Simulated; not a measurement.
# BeGa4N3: a trial structure relaxed, part 2 of 2

Aim: relax a trial structure of BeGa4N3 and see where it ends.

DFT PBE, scalar-relativistic, plane waves, PAW. Earlier steps stand in the parts before.

### Step 4. Final relaxation

Input file input.yaml:

```yaml
crystal:
  lattice:
    - [4.49641366, 0.0, 0.0]
    - [0.0, 4.49641366, 0.0]
    - [0.0, 0.0, 4.49641366]
  atoms:
    - { symbol: Be, position: [0.0, 0.0, 0.0] }
    - { symbol: Ga, position: [0.5, 0.0, 0.0] }
    - { symbol: Ga, position: [0.5, 0.5, 0.5] }
    - { symbol: Ga, position: [0.0, 0.0, 0.5] }
    - { symbol: Ga, position: [0.0, 0.5, 0.0] }
    - { symbol: "N", position: [0.0, 0.5, 0.5] }
    - { symbol: "N", position: [0.5, 0.0, 0.5] }
    - { symbol: "N", position: [0.5, 0.5, 0.0] }
basis:
  ecutwfc: 420
kpoints:
  mp_grid: { grid: [8, 8, 8] }
hamiltonian:
  xc: pbe
scf:
  occupations: { method: gaussian, width: 0.1 }
output:
  forces: true
  stress: true
  eigenvalues: true
relax:
  adjacent_minimum: "off"
  f_tol: 0.01
  max_steps: 80
  cell: { stress_tol: 0.05 }
```

Launch:

```sh
$ dft run input.yaml --threads 1 --pin off --max-ram 2048MiB --backend cpu --events-out ev --progress --plain --runs-dir out
```

Output:

```text
Warning: RAYON_NUM_THREADS=1 ignored (pool sized by the plan → 1); use --threads N
Engine: dft, aarch64-unknown-linux-gnu
Pseudopotentials: kind: paw
Pseudopotential: Be, paw, valence charge 2, recommended cutoff 420 eV (normal), Be.paw
Pseudopotential: Ga, paw, valence charge 13, recommended cutoff 420 eV (normal), Ga.paw
Pseudopotential: N, paw, valence charge 5, recommended cutoff 420 eV (normal), N.paw
Functional definition: PBE
  parameter kappa = 0.804
  parameter beta = 0.06672455060314922
  exchange = pbe_x(kappa = kappa, mu = beta*pi^2/3)
  correlation = pbe_c(beta = beta)
Crystal: 8 atoms, lattice volume = 90.907 Å³
Basis set: ecut = 420 eV, 1791 PW (Γ), exchange–correlation on 64×64×64 points (8 copies of the dense FFT grid, shifted against one another)
Bands: 43, of which v1, the nominal top of the filled ones, is band 35 counted from 1 (34 counted from 0)
Symmetry: 48 space group operations
Space group: Pm-3m (ITA 221), of the structure as read, at distance tolerance 4.5e-5 Å
k-points: 35 of 512
Non-local potential: Be, projectors of the file, l = 0: 2, l = 1: 2, l = 2: 1
Non-local potential: Ga, projectors of the file, l = 0: 2, l = 1: 2, l = 2: 3, l = 3: 1
Non-local potential: N, projectors of the file, l = 0: 2, l = 1: 2, l = 2: 1
PAW form: soft (Blöchl's): semilocal exchange-correlation on the pseudo side does not see the compensation charge
PAW one-centre angular grid: Be, 110 points (default); XC on 64 Gauss nodes
PAW one-centre angular grid: Ga, 590 points (default); XC on 64 Gauss nodes
PAW one-centre angular grid: N, 110 points (default); XC on 64 Gauss nodes
Initial density: superposition of atomic densities (neutral atoms: chi_scale 0, normalization atom), corrected by the library's trained network
Initial wavefunctions: pseudopotential atomic-orbital guess
Functional: x = pbe(κ = 0.804, μ = 0.2195149727645171), c = pbe(β = 0.06672455060314922)
SCF iter   1: F=—  HF=-16372.487813 eV  |F-HF|=—  |Δ(HF+E_count)|=         —  Δρ=4.13e-3  dr2=2.34e-2  ethr=1.77e-3  ⟨swp⟩=6.9  Hψ=5913  notcnv=0  defer=14
preconditioner: auto → Kerker (q_TF=auto, 2.606 Å⁻¹)  [metal: Δε(μ)=0.033 eV  Ē_g=15.352 eV  σ=0.100 eV  W_gap=0.18  n_scr=26 (ndim 8)  ℏωp=32.4 eV  f_vac=0.000  D(μ)=4.07/eV (n_scr^D=32)]
SCF iter   2: F=—  HF=-16372.485340 eV  |F-HF|=—  |Δ(HF+E_count)|=   2.47e-3  Δρ=2.12e-3  dr2=7.53e-3  ethr=3.39e-5  ⟨swp⟩=1.1  Hψ=1787  notcnv=0  defer=20
SCF iter   3: F=—  HF=-16372.484352 eV  |F-HF|=—  |Δ(HF+E_count)|=   9.88e-4  Δρ=6.19e-4  dr2=2.93e-4  ethr=1.09e-5  ⟨swp⟩=2.8  Hψ=2526  notcnv=0  defer=20
SCF iter   4: F=—  HF=-16372.484097 eV  |F-HF|=—  |Δ(HF+E_count)|=   2.55e-4  Δρ=3.34e-4  dr2=8.19e-5  ethr=4.25e-7  ⟨swp⟩=2.0  Hψ=2533  notcnv=0  defer=20
SCF iter   5: F=—  HF=-16372.484122 eV  |F-HF|=—  |Δ(HF+E_count)|=   2.44e-5  Δρ=8.17e-5  dr2=1.74e-5  ethr=1.19e-7  ⟨swp⟩=2.9  Hψ=2716  notcnv=0  defer=20
SCF iter   6: F=—  HF=-16372.484118 eV  |F-HF|=—  |Δ(HF+E_count)|=   3.83e-6  Δρ=2.96e-5  dr2=7.51e-7  ethr=2.52e-8  ⟨swp⟩=2.5  Hψ=2538  notcnv=0  defer=20
SCF iter   7: F=—  HF=-16372.484118 eV  |F-HF|=—  |Δ(HF+E_count)|=   2.27e-7  Δρ=1.70e-5  dr2=3.62e-7  ethr=1.45e-10  ⟨swp⟩=9.1  Hψ=6951  notcnv=0
SCF iter   8: F=-16372.484117 eV  HF=-16372.484117 eV  |F-HF|=1.93e-8  |Δ(HF+E_count)|=   1.83e-7  Δρ=5.03e-6  dr2=3.39e-8  ethr=1.45e-10  ⟨swp⟩=3.0  Hψ=5962  notcnv=0
SCF 1 converged in 8 iterations: F = -16372.484117 eV  dr2 = 3.39e-8
relax step   1: F+E_penalty+E_count = -16372.48411731 eV  Δ(F+E_penalty+E_count) = +0.000e0 eV  max|allowed force component| = 1.891e-28 eV/Å  Δτ_max = 0.0000 Å  P = -2.324 GPa  Ω = 90.907 Å³  (8 SCF iters, dr2 threshold 1.00e-7 eV, accepted)
Crystal: 8 atoms, lattice volume = 89.777 Å³
Basis set: ecut = 420 eV, 1743 PW (Γ), exchange–correlation on 64×64×64 points (8 copies of the dense FFT grid, shifted against one another)
Initial density: handed on by an earlier stage of this run
Initial wavefunctions: those handed on with the density
iter 1 solved again at ethr=5.65e-6 eV; its pass at ethr=3.10e-3 eV (dr2=3.90e-3 eV) is discarded
SCF iter   1: F=—  HF=-16372.498780 eV  |F-HF|=—  |Δ(HF+E_count)|=         —  Δρ=1.65e-3  dr2=4.00e-3  ethr=5.65e-6  ⟨swp⟩=2.3  Hψ=6203  notcnv=0
preconditioner: auto → Kerker (q_TF=auto, 2.611 Å⁻¹)  [metal: Δε(μ)=0.052 eV  Ē_g=15.392 eV  σ=0.100 eV  W_gap=0.28  n_scr=26 (ndim 8)  ℏωp=32.6 eV  f_vac=0.000  D(μ)=4.16/eV (n_scr^D=32)]
SCF iter   2: F=—  HF=-16372.498038 eV  |F-HF|=—  |Δ(HF+E_count)|=   7.42e-4  Δρ=9.96e-4  dr2=1.78e-3  ethr=5.65e-6  ⟨swp⟩=1.0  Hψ=1505  notcnv=0
SCF iter   3: F=—  HF=-16372.497512 eV  |F-HF|=—  |Δ(HF+E_count)|=   5.25e-4  Δρ=1.49e-4  dr2=4.44e-5  ethr=2.58e-6  ⟨swp⟩=2.0  Hψ=1907  notcnv=0
SCF iter   4: F=—  HF=-16372.497554 eV  |F-HF|=—  |Δ(HF+E_count)|=   4.14e-5  Δρ=1.12e-4  dr2=9.33e-6  ethr=6.44e-8  ⟨swp⟩=2.0  Hψ=2681  notcnv=0
SCF iter   5: F=—  HF=-16372.497546 eV  |F-HF|=—  |Δ(HF+E_count)|=   7.99e-6  Δρ=3.63e-5  dr2=2.18e-6  ethr=1.35e-8  ⟨swp⟩=2.0  Hψ=2711  notcnv=0
SCF iter   6: F=-16372.497545 eV  HF=-16372.497545 eV  |F-HF|=1.12e-7  |Δ(HF+E_count)|=   5.76e-7  Δρ=1.14e-5  dr2=1.64e-7  ethr=1.16e-9  ⟨swp⟩=6.1  Hψ=6397  notcnv=0
SCF 2 converged in 6 iterations: F = -16372.497545 eV  dr2 = 1.64e-7
relax step   2: F+E_penalty+E_count = -16372.49754495 eV  Δ(F+E_penalty+E_count) = -1.343e-2 eV  max|allowed force component| = 7.987e-30 eV/Å  Δτ_max = 0.0000 Å  P = -0.775 GPa  Ω = 89.777 Å³  energy of the carried Pulay correction = +2.434e-3 eV  (6 SCF iters, dr2 threshold 8.00e-7 eV, accepted)
Crystal: 8 atoms, lattice volume = 89.222 Å³
iter 1 solved again at ethr=1.38e-6 eV; its pass at ethr=3.10e-3 eV (dr2=9.52e-4 eV) is discarded
SCF iter   1: F=—  HF=-16372.500322 eV  |F-HF|=—  |Δ(HF+E_count)|=         —  Δρ=8.24e-4  dr2=9.82e-4  ethr=1.38e-6  ⟨swp⟩=2.3  Hψ=6482  notcnv=0
preconditioner: auto → Kerker (q_TF=auto, 2.614 Å⁻¹)  [metal: Δε(μ)=0.052 eV  Ē_g=15.434 eV  σ=0.100 eV  W_gap=0.27  n_scr=26 (ndim 8)  ℏωp=32.7 eV  f_vac=0.000  D(μ)=4.13/eV (n_scr^D=32)]
SCF iter   2: F=—  HF=-16372.500141 eV  |F-HF|=—  |Δ(HF+E_count)|=   1.81e-4  Δρ=4.94e-4  dr2=4.34e-4  ethr=1.38e-6  ⟨swp⟩=1.0  Hψ=1505  notcnv=0
SCF iter   3: F=—  HF=-16372.500065 eV  |F-HF|=—  |Δ(HF+E_count)|=   7.64e-5  Δρ=7.46e-5  dr2=1.23e-5  ethr=6.28e-7  ⟨swp⟩=2.0  Hψ=1908  notcnv=0
SCF iter   4: F=—  HF=-16372.500063 eV  |F-HF|=—  |Δ(HF+E_count)|=   2.25e-6  Δρ=5.30e-5  dr2=2.14e-6  ethr=1.79e-8  ⟨swp⟩=2.0  Hψ=2668  notcnv=0
iter 5 did not close the SCF: its close was put off for the readings that it lacked (scf_convergence_deferred on its scf_iter line)
SCF iter   5: F=-16372.500060 eV  HF=-16372.500061 eV  |F-HF|=3.51e-7  |Δ(HF+E_count)|=   1.76e-6  Δρ=1.79e-5  dr2=5.22e-7  ethr=3.11e-9  ⟨swp⟩=2.0  Hψ=2682  notcnv=0
SCF iter   6: F=-16372.500061 eV  HF=-16372.500061 eV  |F-HF|=2.40e-8  |Δ(HF+E_count)|=   1.53e-7  Δρ=5.11e-6  dr2=3.56e-8  ethr=7.57e-10  ⟨swp⟩=2.9  Hψ=5667  notcnv=0
SCF 3 converged in 6 iterations: F = -16372.500061 eV  dr2 = 3.56e-8
relax step   3: F+E_penalty+E_count = -16372.50006066 eV  Δ(F+E_penalty+E_count) = -2.516e-3 eV  max|allowed force component| = 1.361e-29 eV/Å  Δτ_max = 0.0000 Å  P = +0.023 GPa  Ω = 89.222 Å³  energy of the carried Pulay correction = +3.639e-3 eV  (6 SCF iters, dr2 threshold 8.00e-7 eV, accepted)
Basis set: ecut = 420 eV, 1743 PW (Γ), exchange–correlation on 60×60×60 points (8 copies of the dense FFT grid, shifted against one another)
Initial wavefunctions: pseudopotential atomic-orbital guess (no wavefunctions were taken with the density)
iter 1 solved again at ethr=7.84e-8 eV; its pass at ethr=3.10e-3 eV (dr2=5.41e-5 eV) is discarded
SCF iter   1: F=—  HF=-16372.496919 eV  |F-HF|=—  |Δ(HF+E_count)|=         —  Δρ=7.74e-5  dr2=1.02e-6  ethr=7.84e-8  ⟨swp⟩=3.0  Hψ=9540  notcnv=0
preconditioner: auto → Kerker (q_TF=auto, 2.614 Å⁻¹)  [metal: Δε(μ)=0.049 eV  Ē_g=15.438 eV  σ=0.100 eV  W_gap=0.26  n_scr=26 (ndim 8)  ℏωp=32.7 eV  f_vac=0.000  D(μ)=4.17/eV (n_scr^D=32)]
SCF iter   2: F=—  HF=-16372.496661 eV  |F-HF|=—  |Δ(HF+E_count)|=   2.58e-4  Δρ=4.96e-5  dr2=5.61e-7  ethr=1.48e-9  ⟨swp⟩=2.0  Hψ=2719  notcnv=0
SCF iter   3: F=—  HF=-16372.496662 eV  |F-HF|=—  |Δ(HF+E_count)|=   6.04e-7  Δρ=1.18e-5  dr2=3.08e-8  ethr=8.14e-10  ⟨swp⟩=2.0  Hψ=2702  notcnv=0
SCF iter   4: F=—  HF=-16372.496662 eV  |F-HF|=—  |Δ(HF+E_count)|=   2.23e-9  Δρ=3.53e-6  dr2=9.32e-9  ethr=4.46e-11  ⟨swp⟩=2.0  Hψ=2718  notcnv=0
SCF iter   5: F=—  HF=-16372.496662 eV  |F-HF|=—  |Δ(HF+E_count)|=  2.73e-11  Δρ=8.41e-7  dr2=7.27e-10  ethr=1.35e-11  ⟨swp⟩=2.0  Hψ=2667  notcnv=0
SCF iter   6: F=—  HF=-16372.496662 eV  |F-HF|=—  |Δ(HF+E_count)|=  1.27e-11  Δρ=4.17e-7  dr2=1.52e-10  ethr=1.05e-12  ⟨swp⟩=2.0  Hψ=2634  notcnv=0
SCF iter   7: F=-16372.496662 eV  HF=-16372.496662 eV  |F-HF|=4.55e-11  |Δ(HF+E_count)|=  5.46e-11  Δρ=2.06e-7  dr2=5.15e-11  ethr=1.00e-12  ⟨swp⟩=4.7  Hψ=5453  notcnv=0
SCF 4 converged in 7 iterations: F = -16372.496662 eV  dr2 = 5.15e-11
relax step   4: F+E_penalty+E_count = -16372.49666154 eV  Δ(F+E_penalty+E_count) = +3.399e-3 eV  max|allowed force component| = 1.030e-29 eV/Å  Δτ_max = 0.0000 Å  P = -0.019 GPa  Ω = 89.222 Å³  stress off target by 1.93e-2 GPa  SCF on the basis re-selected at this cell (its energy is not comparable with the rows above)  (7 SCF iters)
basis re-selected at this cell: Δ(F+E_penalty+E_count) = +3.399e-3 eV, ΔP = -0.042 GPa vs the last step (what re-selecting the basis moved, of the pressure what is left beyond the Pulay correction that the steps carried, after the strain that the cell walked since its last selection, with what the two solves' SCF thresholds leave and, on support functions, any second-order correction that the steps lacked; it is no measure of the basis error at this ecutwfc). The dense FFT grid was sized anew with the basis: this SCF ran on 30×30×30 points, the steps before it on 32×32×32, so part of this shift can come from that change (see relax.cell in the input reference). This SCF's stress stands 1.93e-2 GPa from its target on what of the cell is left free (relax.cell.stress_tol is 5.00e-2 GPa) and its largest allowed force component is 1.03e-29 eV/Å (relax.f_tol is 1.00e-2 eV/Å): within both
SCF converged after 7 iterations
Free energy (F): -16372.496662 eV
Harris-Foulkes:  -16372.496662 eV  (|F-HF|=4.55e-11)
Internal energy: -16372.475825 eV  (E = F + TS)
E sigma→0 (E₀):  -16372.486243 eV
Entropy (-TS):   -0.020836 eV (-2.605 meV/atom)
Fermi energy:    11.285889 eV
--- Per-component energies (eV) ---
  E_band       = 6.411382
  E_kinetic    = 864.164234
  E_local      = -7253.421761  (includes V_loc(G=0)·N_el)
  E_nonlocal   = 1852.906529
  E_hartree    = 3370.436545
  E_xc         = -472.079684
  E_vxc        = -476.882859  (∫ρ·V_xc dr)
  E_paw        = -8406.268365  (= ΣΔE_a)
  E_vpaw       = -1721.227691  (= ΣTr[D̂ρ^β])
  E_aug_tail   = -0.000128  (compensation charges beyond the density's cutoff)
  E_ewald      = -6328.213195
  E_smearing   = -0.020836  (= −TS)
  E_closure    = -0.000000  (closes the sum)
  Σ components = -16372.496662   (vs F -16372.496662, Δ=0.00e0)
--- Forces (eV/Å), atoms counted from 1 ---
  atom   1  Be     0.00000000    -0.00000000     0.00000000
  atom   2  Ga     0.00000000     0.00000000     0.00000000
  atom   3  Ga     0.00000000     0.00000000    -0.00000000
  atom   4  Ga    -0.00000000    -0.00000000     0.00000000
  atom   5  Ga     0.00000000     0.00000000    -0.00000000
  atom   6  N      0.00000000    -0.00000000    -0.00000000
  atom   7  N      0.00000000     0.00000000     0.00000000
  atom   8  N      0.00000000     0.00000000    -0.00000000
  max |Σ_I F_I| component: 2.70e-29 eV/Å
--- Stress (GPa, compression-positive) ---
       -0.019276       0.000000       0.000000
        0.000000      -0.019276       0.000000
        0.000000       0.000000      -0.019276
  P = ⅓ Tr σ = -0.0193 GPa (-0.193 kbar)
--- Band table (eV; the first three rows and the last of 35) ---
  k-point 0: bands = ["-5.2585", "-4.6860", "-4.6860", "-3.6578", "-3.6578", "-3.6578", "-3.5560", "-3.5130", "-3.5130", "-3.5130", "-3.4713", "-3.4713", "-3.4136", "-3.4136", "-3.3179", "-3.3179", "-3.3179", "-3.3009", "-3.2865", "-3.2865", "-3.2865", "-1.0053", "-1.0053", "4.6123", "4.6123", "4.6123", "5.1916", "7.7549", "7.7549", "7.7549", "8.6442", "8.6442", "8.6442", "9.9087", "9.9087", "10.2770", "12.0699", "12.0699", "12.0699", "17.7733", "17.7733", "17.7733", "19.1956"]
  k-point 1: bands = ["-5.1880", "-4.6614", "-4.6569", "-3.6551", "-3.6518", "-3.6518", "-3.5447", "-3.5154", "-3.5074", "-3.5074", "-3.4823", "-3.4687", "-3.4238", "-3.4165", "-3.3263", "-3.3263", "-3.3182", "-3.3099", "-3.2977", "-3.2977", "-3.2865", "-1.1974", "-1.0289", "4.1638", "4.7153", "4.7153", "5.8402", "7.2958", "7.6858", "7.6858", "8.0205", "8.5946", "8.5946", "10.0593", "10.6091", "11.0230", "11.9348", "11.9348", "12.1641", "17.8761", "18.0311", "18.0311", "19.3801"]
  k-point 2: bands = ["-4.9978", "-4.5970", "-4.5827", "-3.6479", "-3.6354", "-3.6354", "-3.5533", "-3.5215", "-3.4910", "-3.4910", "-3.4813", "-3.4616", "-3.4301", "-3.4249", "-3.3507", "-3.3507", "-3.3343", "-3.3249", "-3.3249", "-3.3190", "-3.2865", "-1.6837", "-1.0874", "3.7966", "5.0128", "5.0128", "6.5319", "6.6231", "7.3307", "7.3782", "7.3782", "8.5869", "8.5869", "10.2572", "11.6249", "11.6249", "11.9640", "12.2541", "12.6972", "18.1842", "18.6127", "18.6127", "19.4453"]
  k-point 34: bands = ["-3.7044", "-3.7044", "-3.6752", "-3.6752", "-3.6752", "-3.5693", "-3.5693", "-3.5693", "-3.5328", "-3.5328", "-3.5328", "-3.5206", "-3.3980", "-3.3980", "-3.3980", "-3.3154", "-3.3154", "-3.3134", "-3.3134", "-3.3134", "-3.1287", "-3.1287", "-3.1287", "2.9628", "3.1968", "3.1968", "3.1968", "5.4592", "10.0044", "10.0044", "10.0044", "10.0261", "10.0261", "13.1080", "13.1080", "13.1080", "14.2013", "14.2013", "14.2013", "17.6014", "18.0395", "18.0395", "18.4670"]
--- Relaxed structure (3 steps of the walk, 3 accepted, 1 SCFs on fresh bases) ---
  F+E_penalty+E_count = -16372.49666154 eV   max|allowed force component| = 1.030e-29 eV/Å   (the final SCF, on the basis selected at the relaxed cell)
  cell:  # Å, volume = 89.2221 Å³
    - [4.468455299844179, -3.209883240645393e-35, 0.0]
    - [-3.209883240645393e-35, 4.468455299844179, 0.0]
    - [0.0, 0.0, 4.468455299844179]
  atoms:
    - { symbol: Be, position: [-3.533687788228424e-34, 7.138763208559761e-36, 3.926319764705085e-35] }
    - { symbol: Ga, position: [0.5, 7.138763208563009e-36, 1.0708144812829246e-35] }
    - { symbol: Ga, position: [0.5, 0.5, 0.5] }
    - { symbol: Ga, position: [2.1773227786105976e-34, 3.5693816042765136e-35, 0.5] }
    - { symbol: Ga, position: [1.7489969860972164e-34, 0.5, 1.0708144812832493e-35] }
    - { symbol: N, position: [3.1767496278062516e-34, 0.5, 0.5] }
    - { symbol: N, position: [0.5, 4.997134245990516e-35, 0.5] }
    - { symbol: N, position: [0.5, 0.5, -1.7846908021366387e-35] }
```

Wall time 40 s (1 thread of Arm Neoverse V1, shared host); peak memory 0.41 GiB.

The steps of the relaxation:

| step | energy from step 1 (eV/cell) | largest force component (eV/Å) | pressure (GPa) | volume (Å³) |
| --- | --- | --- | --- | --- |
| 1 | 0.0000 | 0.0000 | -2.32 | 90.91 |
| 2 | -0.0134 | 0.0000 | -0.77 | 89.78 |
| 3 | -0.0159 | 0.0000 | 0.02 | 89.22 |
| 4 | -0.0125 | 0.0000 | -0.02 | 89.22 |

Step 1 is the start. Step 4 repeats the geometry before it on a plane-wave basis chosen anew for that cell, so its energy need not be comparable with the rows above.

|  | before | after | change |
| --- | --- | --- | --- |
| a (Å) | 4.496 | 4.468 | -0.6 % |
| b (Å) | 4.496 | 4.468 | -0.6 % |
| c (Å) | 4.496 | 4.468 | -0.6 % |
| volume (Å³/atom) | 11.36 | 11.15 | -1.9 % |
| shortest distance (Å) | 2.248 | 2.234 | -0.6 % |
| space group (0.01 Å) | Pm-3m | Pm-3m | same |

Forces and stress were held to the start's 48 operations: a distortion of lower symmetry was not tested.

### Step 5. Summary of results

This closing draws on all 2 parts. Changes of volume or cell count from the first structure of part 1.

```
                                                              quantity                                                                      value
                                symmetry at the end (tolerance 0.05 Å)                                                space group Pm-3m (No. 221)
                                                     conventional cell  a = 4.468 Å, b = 4.468 Å, c = 4.468 Å, α = 90.00°, β = 90.00°, γ = 90.00°
                                                                volume                                                              11.15 Å³/atom
energy over the elements (uncorrected; H, N, O, F and Cl as molecules)                                                              +0.55 eV/atom
                                                       gap on the mesh                                                               none (metal)
```

The space group Pm-3m (No. 221) is kept, and the volume per atom shrinks by 1.9 % from the first guess. The formation energy is positive, so the separate elements lie lower. No finished test with a distortion of lower symmetry is shown, so the end may be a saddle point. A spin-polarised run here lost its starting moments, which speaks against magnetism, though one start doesn't rule it out. Other magnetic orders were not searched.
